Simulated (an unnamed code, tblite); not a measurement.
# C10H12CuF6O6: removing and adding an electron, part 3 of 4

What does removing or adding an electron cost or gain for C10H12CuF6O6? Each charged state is run at several levels.

unnamed code, Gaussian basis; as each input shows.

## Step 11: Charge +1 triplet, PBE0-D4/def2-TZVP

in.yaml

```yaml
crystal:
  periodic: [false, false, false]
  atoms:
    - {symbol: Cu, position_ang: [0.995174, 0.023298, 0.458541]}
    - {symbol: O, position_ang: [-0.368352, -0.538313, 3.646511]}
    - {symbol: H, position_ang: [-0.420262, -1.228362, 4.335629]}
    - {symbol: H, position_ang: [-0.957717, -0.832270, 2.921692]}
    - {symbol: O, position_ang: [1.757670, 0.119898, 2.331032]}
    - {symbol: H, position_ang: [1.006813, -0.181813, 2.958756]}
    - {symbol: H, position_ang: [1.920728, 1.057740, 2.562031]}
    - {symbol: O, position_ang: [-0.967604, 0.071224, 0.932882]}
    - {symbol: C, position_ang: [-1.733257, 1.076181, 0.706428]}
    - {symbol: C, position_ang: [-3.201338, 0.825821, 0.961271]}
    - {symbol: C, position_ang: [-1.303200, 2.355544, 0.284843]}
    - {symbol: C, position_ang: [0.048302, 2.721710, 0.196775]}
    - {symbol: C, position_ang: [0.403115, 4.197440, -0.167122]}
    - {symbol: F, position_ang: [1.111133, 4.734865, 0.837219]}
    - {symbol: F, position_ang: [-0.700008, 4.934926, -0.367046]}
    - {symbol: F, position_ang: [1.141798, 4.204004, -1.283510]}
    - {symbol: O, position_ang: [1.076184, 2.005878, 0.402344]}
    - {symbol: H, position_ang: [-3.353825, 0.679294, 2.051374]}
    - {symbol: H, position_ang: [-3.515948, -0.106705, 0.452432]}
    - {symbol: H, position_ang: [-3.824338, 1.672103, 0.622831]}
    - {symbol: H, position_ang: [-2.059757, 3.122428, 0.084574]}
    - {symbol: O, position_ang: [1.554191, -1.852165, 0.387334]}
    - {symbol: C, position_ang: [1.452785, -2.670167, -0.584539]}
    - {symbol: C, position_ang: [1.943054, -4.070468, -0.336500]}
    - {symbol: C, position_ang: [0.904814, -2.324272, -1.859586]}
    - {symbol: C, position_ang: [0.522680, -1.012269, -2.189933]}
    - {symbol: C, position_ang: [-0.106271, -0.727010, -3.582559]}
    - {symbol: F, position_ang: [-1.379750, -0.332941, -3.397171]}
    - {symbol: F, position_ang: [-0.098579, -1.821742, -4.359073]}
    - {symbol: F, position_ang: [0.571053, 0.250548, -4.193904]}
    - {symbol: O, position_ang: [0.605657, 0.024425, -1.460709]}
    - {symbol: H, position_ang: [1.252471, -4.572719, 0.374501]}
    - {symbol: H, position_ang: [2.934849, -4.031598, 0.155746]}
    - {symbol: H, position_ang: [2.000139, -4.667733, -1.263598]}
    - {symbol: H, position_ang: [0.787575, -3.106790, -2.619483]}
basis:
  gaussian: {orbitals: def2-TZVP, fitting: {mean_field: def2-universal-jkfit}, initial_orbitals: start.molden}
total_charge: 1
magnetization: {spin_polarized: true, initial_magnetization: 2}
hamiltonian: {xc: pbe0, dispersion: d4}
scf: {omitted_lower_state_checks: [starts]}
output: {orbitals: {seedname: orbitals}}
```

The run is started by

```
> dft run in.yaml --threads 2 --pin off --events-out ev --progress --plain --max-ram 32768MiB --backend cuda --devices 0, --max-vram 18GiB
```

The program printed, shortened:

```text
Functional definition: PBE0
  name "PBE0"
  cite "Adamo & Barone, J. Chem. Phys. 110, 6158 (1999) doi:10.1063/1.478522"
  cite "Perdew, Burke & Ernzerhof, Phys. Rev. Lett. 77, 3865 (1996) doi:10.1103/PhysRevLett.77.3865"
  parent pbe
[...]
2154 factors; integrals over basis functions are off by at most 1.6e0 eV
[...]
mean field -83753.18310891 eV, -3077.8727093061 hartree, gradient 7.3e-6 eV, S^2 2.020967; 0 other end points of the search recorded, 0 dependent functions left out
reference -83753.18316021 eV, -3077.8727111913 hartree; 102, 100 occupied and 697, 699 virtual orbitals, 2154 factors
Total energy: -83754.15684252 eV, -3077.9084933559 hartree
Checks for a lower state left out: starts
```

It took 18 s on 1 × H100 (card shared with other runs) with 2 threads of AMD EPYC 7R13, shared host; peak host memory 1.4 GiB.

HOMO -10.95 eV, LUMO -9.55 eV (over both spins); ⟨S²⟩ 2.021 (pure: 2.00).

## Step 12: Charge +1 triplet, PBE-D4/def2-TZVP

Edit in.yaml of step 11 so:

```diff
@@ -42,3 +42,3 @@
 magnetization: {spin_polarized: true, initial_magnetization: 2}
-hamiltonian: {xc: pbe0, dispersion: d4}
+hamiltonian: {xc: pbe, dispersion: d4}
 scf: {omitted_lower_state_checks: [starts]}
```

Same command.

The program printed, shortened:

```text
Functional definition: PBE
  name "PBE"
  cite "Perdew, Burke & Ernzerhof, Phys. Rev. Lett. 77, 3865 (1996) doi:10.1103/PhysRevLett.77.3865"
  parent pbe
[...]
2154 factors; integrals over basis functions are off by at most 1.6e0 eV
[...]
mean field -83754.00899588 eV, -3077.9030600924 hartree, gradient 1.0e-5 eV, S^2 2.004545; 0 other end points of the search recorded, 0 dependent functions left out
reference -83754.00906532 eV, -3077.9030626442 hartree; 102, 100 occupied and 697, 699 virtual orbitals, 2154 factors
Total energy: -83755.12864309 eV, -3077.9442063683 hartree
Checks for a lower state left out: starts
```

Wall time 12 s (1 × H100 (card shared with other runs) with 2 threads of AMD EPYC 7R13, shared host); peak host memory 1.4 GiB.

Report: HOMO -9.92 eV, LUMO -9.68 eV (over both spins); ⟨S²⟩ 2.005 (pure: 2.00).

## Step 13: Adiabatic ionisation energy

Charged state less starting state, doublet to triplet; the starting state's energies are those of its earlier runs.

| level | adiabatic ionisation energy (eV) | time |
| --- | --- | --- |
| PBE-D4/def2-TZVP | +7.73 | 24 s |
| PBE0-D4/def2-TZVP | +8.45 | 37 s |

Times add the two runs; a level without a time comes out of a correlated run.

## Step 14: Charge -1 singlet at the fixed geometry, PBE0-D4/def2-TZVP

in.yaml

```yaml
crystal:
  periodic: [false, false, false]
  atoms:
    - {symbol: Cu, position_ang: [1.082442, 0.197114, 0.436822]}
    - {symbol: O, position_ang: [0.219546, -1.373450, 3.139190]}
    - {symbol: H, position_ang: [0.597363, -1.945397, 2.431389]}
    - {symbol: H, position_ang: [-0.504500, -0.922218, 2.632518]}
    - {symbol: O, position_ang: [1.939107, 0.373807, 2.295088]}
    - {symbol: H, position_ang: [1.321469, -0.253626, 2.824837]}
    - {symbol: H, position_ang: [1.697605, 1.280548, 2.568373]}
    - {symbol: O, position_ang: [-0.964253, 0.185483, 1.265194]}
    - {symbol: C, position_ang: [-1.797743, 1.099154, 0.981729]}
    - {symbol: C, position_ang: [-3.249711, 0.846866, 1.327358]}
    - {symbol: C, position_ang: [-1.440472, 2.347685, 0.385979]}
    - {symbol: C, position_ang: [-0.125877, 2.778063, 0.171104]}
    - {symbol: C, position_ang: [0.097171, 4.216921, -0.350781]}
    - {symbol: F, position_ang: [0.814006, 4.925831, 0.548343]}
    - {symbol: F, position_ang: [-1.059114, 4.882422, -0.571567]}
    - {symbol: F, position_ang: [0.786296, 4.189611, -1.506729]}
    - {symbol: O, position_ang: [0.978028, 2.167320, 0.369910]}
    - {symbol: H, position_ang: [-3.346754, 0.730805, 2.427171]}
    - {symbol: H, position_ang: [-3.569491, -0.115251, 0.877973]}
    - {symbol: H, position_ang: [-3.925340, 1.654455, 0.991545]}
    - {symbol: H, position_ang: [-2.242522, 3.055498, 0.146486]}
    - {symbol: O, position_ang: [1.266585, -1.767881, 0.587328]}
    - {symbol: C, position_ang: [1.153947, -2.604621, -0.377849]}
    - {symbol: C, position_ang: [1.262682, -4.060277, 0.009432]}
    - {symbol: C, position_ang: [0.933277, -2.256601, -1.731318]}
    - {symbol: C, position_ang: [0.778602, -0.933064, -2.179869]}
    - {symbol: C, position_ang: [0.503702, -0.689419, -3.682942]}
    - {symbol: F, position_ang: [-0.707701, -0.116457, -3.837062]}
    - {symbol: F, position_ang: [0.517641, -1.833343, -4.404928]}
    - {symbol: F, position_ang: [1.431558, 0.138653, -4.197051]}
    - {symbol: O, position_ang: [0.819784, 0.142414, -1.509809]}
    - {symbol: H, position_ang: [0.435253, -4.317268, 0.703601]}
    - {symbol: H, position_ang: [2.209058, -4.225366, 0.563205]}
    - {symbol: H, position_ang: [1.222043, -4.736933, -0.862696]}
    - {symbol: H, position_ang: [0.866292, -3.061490, -2.471963]}
basis:
  gaussian: {orbitals: def2-TZVP, fitting: {mean_field: def2-universal-jkfit}}
total_charge: -1
hamiltonian: {xc: pbe0, dispersion: d4}
scf: {omitted_lower_state_checks: [starts]}
output: {orbitals: {seedname: orbitals}}
```

Same command.

The program printed, shortened:

```text
Functional definition: PBE0
  name "PBE0"
  cite "Adamo & Barone, J. Chem. Phys. 110, 6158 (1999) doi:10.1063/1.478522"
  cite "Perdew, Burke & Ernzerhof, Phys. Rev. Lett. 77, 3865 (1996) doi:10.1103/PhysRevLett.77.3865"
  parent pbe
[...]
2154 factors; integrals over basis functions are off by at most 1.6e0 eV
[...]
mean field -83763.16243804 eV, -3078.2394428873 hartree, gradient 8.5e-5 eV, S^2 0.000000; 0 other end points of the search recorded, 0 dependent functions left out
reference -83763.16249088 eV, -3078.2394448289 hartree; 102, 102 occupied and 697, 697 virtual orbitals, 2154 factors
Total energy: -83764.20657990 eV, -3078.2778143930 hartree
Checks for a lower state left out: starts
```

Wall time 7.5 s (1 × H100 (card shared with other runs) with 2 threads of AMD EPYC 7R13, shared host).

HOMO -0.34 eV, LUMO 1.87 eV.

## Step 15: Charge -1 singlet at the fixed geometry, PBE-D4/def2-TZVP

Edit in.yaml of step 14 so:

```diff
@@ -39,5 +39,5 @@
 basis:
-  gaussian: {orbitals: def2-TZVP, fitting: {mean_field: def2-universal-jkfit}}
+  gaussian: {orbitals: def2-TZVP, fitting: {mean_field: def2-universal-jkfit}, initial_orbitals: start.molden}
 total_charge: -1
-hamiltonian: {xc: pbe0, dispersion: d4}
+hamiltonian: {xc: pbe, dispersion: d4}
 scf: {omitted_lower_state_checks: [starts]}
```

Same command.

The program printed, shortened:

```text
Functional definition: PBE
  name "PBE"
  cite "Perdew, Burke & Ernzerhof, Phys. Rev. Lett. 77, 3865 (1996) doi:10.1103/PhysRevLett.77.3865"
  parent pbe
[...]
2154 factors; integrals over basis functions are off by at most 1.6e0 eV
[...]
mean field -83763.59655161 eV, -3078.2553962667 hartree, gradient 2.1e-5 eV, S^2 0.000000; 0 other end points of the search recorded, 0 dependent functions left out
reference -83763.59662442 eV, -3078.2553989423 hartree; 102, 102 occupied and 697, 697 virtual orbitals, 2154 factors
Total energy: -83764.79856780 eV, -3078.2995695470 hartree
Checks for a lower state left out: starts
```

Run time: 7.5 s. Hardware: 1 × H100 (card shared with other runs) with 2 threads of AMD EPYC 7R13, shared host.

From the report: HOMO 0.73 eV, LUMO 0.97 eV. Doubts: highest occupied level lies above zero.

## Step 16: Charge -1 singlet at the fixed geometry, PBE-QIDH/def2-TZVP

Edit in.yaml of step 15 so:

```diff
@@ -41,4 +41,4 @@
 total_charge: -1
-hamiltonian: {xc: pbe, dispersion: d4}
+hamiltonian: {xc: {name: PBE-QIDH}}
+correlation: {frozen_orbitals: {C: 1, Cu: 9, F: 1, H: 0, O: 1}}
 scf: {omitted_lower_state_checks: [starts]}
-output: {orbitals: {seedname: orbitals}}
```

Launched as before.

The program printed, shortened:

```text
Functional definition: PBE-QIDH
  name "PBE-QIDH"
  cite "Brémond, Sancho-García, Pérez-Jiménez & Adamo, J. Chem. Phys. 141, 031101 (2014) doi:10.1063/1.4890314"
  cite "Perdew, Burke & Ernzerhof, Phys. Rev. Lett. 77, 3865 (1996) doi:10.1103/PhysRevLett.77.3865"
[...]
2154 factors; integrals over basis functions are off by at most 1.6e0 eV
[...]
mean field -83698.83499886 eV, -3075.8754531001 hartree, gradient 1.6e-6 eV, S^2 0.000000; 0 other end points of the search recorded, 0 dependent functions left out
31 core orbitals not correlated: weight in the atoms' cores, before any rotation towards them, 1.000 or more for the frozen orbitals, at most 0.000 for the correlated occupied ones
reference -83698.83501953 eV, -3075.8754538598 hartree; 71, 71 occupied and 697, 697 virtual orbitals, 2154 factors
second order -152.55150241 eV of doubles, -0.00000000 eV of singles
Total energy: -83749.68552034 eV, -3077.7441752966 hartree
Checks for a lower state left out: starts
```

It took 9.5 s on 1 × H100 (card shared with other runs) with 2 threads of AMD EPYC 7R13, shared host; peak host memory 4 GiB.

## Step 17: Charge -1 singlet at the fixed geometry, LC-ωPBE(0.10)/def2-SVP

Edit in.yaml of step 16 so:

```diff
@@ -39,6 +39,6 @@
 basis:
-  gaussian: {orbitals: def2-TZVP, fitting: {mean_field: def2-universal-jkfit}, initial_orbitals: start.molden}
+  gaussian: {orbitals: def2-SVP, initial_orbitals: start.molden}
 total_charge: -1
-hamiltonian: {xc: {name: PBE-QIDH}}
-correlation: {frozen_orbitals: {C: 1, Cu: 9, F: 1, H: 0, O: 1}}
+hamiltonian: {xc: {name: LC-wPBE, parameters: {omega: 0.1/bohr}}}
 scf: {omitted_lower_state_checks: [starts]}
+output: {orbitals: {seedname: orbitals}}
```

Launched as before.

The program printed, shortened:

```text
Functional definition: LC-wPBE
  name "LC-wPBE"
  cite "Vydrov & Scuseria, J. Chem. Phys. 125, 234109 (2006) doi:10.1063/1.2409292"
  cite "Heyd & Scuseria, J. Chem. Phys. 120, 7274 (2004) doi:10.1063/1.1668634"
  cite "Ernzerhof & Perdew, J. Chem. Phys. 109, 3313 (1998) doi:10.1063/1.476928"
  cite "Perdew, Burke & Ernzerhof, Phys. Rev. Lett. 77, 3865 (1996) doi:10.1103/PhysRevLett.77.3865"
  parent pbe
[...]
  with omega = 0.1/bohr from the input
[...]
4406 factors; their error is unknown
202 factors; integrals over basis functions are off by at most 1.9e-7 eV
[...]
mean field -83718.08029191 eV, -3076.5827045749 hartree, gradient 2.4e-5 eV, S^2 0.000000; 0 other end points of the search recorded, 0 dependent functions left out
reference -83718.08029214 eV, -3076.5827045834 hartree; 102, 102 occupied and 297, 297 virtual orbitals, 4406 factors
Total energy: -83718.08029214 eV, -3076.5827045834 hartree
Checks for a lower state left out: starts
```

Wall time 9 s (1 × H100 (card shared with other runs) with 2 threads of AMD EPYC 7R13, shared host).

Report: HOMO -0.22 eV, LUMO 2.75 eV.

## Step 18: Charge -1 singlet at the fixed geometry, LC-ωPBE(0.15)/def2-SVP

Edit in.yaml of step 17 so:

```diff
@@ -41,3 +41,3 @@
 total_charge: -1
-hamiltonian: {xc: {name: LC-wPBE, parameters: {omega: 0.1/bohr}}}
+hamiltonian: {xc: {name: LC-wPBE, parameters: {omega: 0.15/bohr}}}
 scf: {omitted_lower_state_checks: [starts]}
```

The command is unchanged.

The program printed, shortened:

```text
Functional definition: LC-wPBE
  name "LC-wPBE"
  cite "Vydrov & Scuseria, J. Chem. Phys. 125, 234109 (2006) doi:10.1063/1.2409292"
  cite "Heyd & Scuseria, J. Chem. Phys. 120, 7274 (2004) doi:10.1063/1.1668634"
  cite "Ernzerhof & Perdew, J. Chem. Phys. 109, 3313 (1998) doi:10.1063/1.476928"
  cite "Perdew, Burke & Ernzerhof, Phys. Rev. Lett. 77, 3865 (1996) doi:10.1103/PhysRevLett.77.3865"
  parent pbe
[...]
  with omega = 0.15/bohr from the input
[...]
4406 factors; their error is unknown
389 factors; integrals over basis functions are off by at most 4.3e-7 eV
[...]
mean field -83719.76536442 eV, -3076.6446298473 hartree, gradient 1.9e-5 eV, S^2 0.000000; 0 other end points of the search recorded, 0 dependent functions left out
reference -83719.76536451 eV, -3076.6446298505 hartree; 102, 102 occupied and 297, 297 virtual orbitals, 4406 factors
Total energy: -83719.76536451 eV, -3076.6446298505 hartree
Checks for a lower state left out: starts
```

It took 11 s on 1 × H100 (card shared with other runs) with 2 threads of AMD EPYC 7R13, shared host.

From the report: HOMO -0.68 eV, LUMO 3.27 eV.

## Step 19: Charge -1 singlet at the fixed geometry, LC-ωPBE(0.20)/def2-SVP

Edit in.yaml of step 18 so:

```diff
@@ -41,3 +41,3 @@
 total_charge: -1
-hamiltonian: {xc: {name: LC-wPBE, parameters: {omega: 0.15/bohr}}}
+hamiltonian: {xc: {name: LC-wPBE, parameters: {omega: 0.2/bohr}}}
 scf: {omitted_lower_state_checks: [starts]}
```

Same command.

The program printed, shortened:

```text
Functional definition: LC-wPBE
  name "LC-wPBE"
  cite "Vydrov & Scuseria, J. Chem. Phys. 125, 234109 (2006) doi:10.1063/1.2409292"
  cite "Heyd & Scuseria, J. Chem. Phys. 120, 7274 (2004) doi:10.1063/1.1668634"
  cite "Ernzerhof & Perdew, J. Chem. Phys. 109, 3313 (1998) doi:10.1063/1.476928"
  cite "Perdew, Burke & Ernzerhof, Phys. Rev. Lett. 77, 3865 (1996) doi:10.1103/PhysRevLett.77.3865"
  parent pbe
[...]
  with omega = 0.2/bohr from the input
[...]
4406 factors; their error is unknown
602 factors; integrals over basis functions are off by at most 1.8e-6 eV
[...]
mean field -83721.79745653 eV, -3076.7193078549 hartree, gradient 2.2e-5 eV, S^2 0.000000; 0 other end points of the search recorded, 0 dependent functions left out
reference -83721.79745658 eV, -3076.7193078566 hartree; 102, 102 occupied and 297, 297 virtual orbitals, 4406 factors
Total energy: -83721.79745658 eV, -3076.7193078566 hartree
Checks for a lower state left out: starts
```

Wall time 9.5 s (1 × H100 (card shared with other runs) with 2 threads of AMD EPYC 7R13, shared host).

HOMO -1.02 eV, LUMO 3.66 eV.

## Step 20: Charge -1 singlet at the fixed geometry, LC-ωPBE(0.30)/def2-SVP

Edit in.yaml of step 19 so:

```diff
@@ -41,3 +41,3 @@
 total_charge: -1
-hamiltonian: {xc: {name: LC-wPBE, parameters: {omega: 0.2/bohr}}}
+hamiltonian: {xc: {name: LC-wPBE, parameters: {omega: 0.3/bohr}}}
 scf: {omitted_lower_state_checks: [starts]}
```

Same command.

The program printed, shortened:

```text
Functional definition: LC-wPBE
  name "LC-wPBE"
  cite "Vydrov & Scuseria, J. Chem. Phys. 125, 234109 (2006) doi:10.1063/1.2409292"
  cite "Heyd & Scuseria, J. Chem. Phys. 120, 7274 (2004) doi:10.1063/1.1668634"
  cite "Ernzerhof & Perdew, J. Chem. Phys. 109, 3313 (1998) doi:10.1063/1.476928"
  cite "Perdew, Burke & Ernzerhof, Phys. Rev. Lett. 77, 3865 (1996) doi:10.1103/PhysRevLett.77.3865"
  parent pbe
[...]
  with omega = 0.3/bohr from the input
[...]
4406 factors; their error is unknown
844 factors; integrals over basis functions are off by at most 1.6e-5 eV
[...]
mean field -83726.09534146 eV, -3076.8772522128 hartree, gradient 1.8e-5 eV, S^2 0.000000; 0 other end points of the search recorded, 0 dependent functions left out
reference -83726.09534148 eV, -3076.8772522135 hartree; 102, 102 occupied and 297, 297 virtual orbitals, 4406 factors
Total energy: -83726.09534148 eV, -3076.8772522135 hartree
Checks for a lower state left out: starts
```

Run time: 8.5 s. Hardware: 1 × H100 (card shared with other runs) with 2 threads of AMD EPYC 7R13, shared host.

From the report: HOMO -1.52 eV, LUMO 4.15 eV.

(Continued in part 4 of 4.)
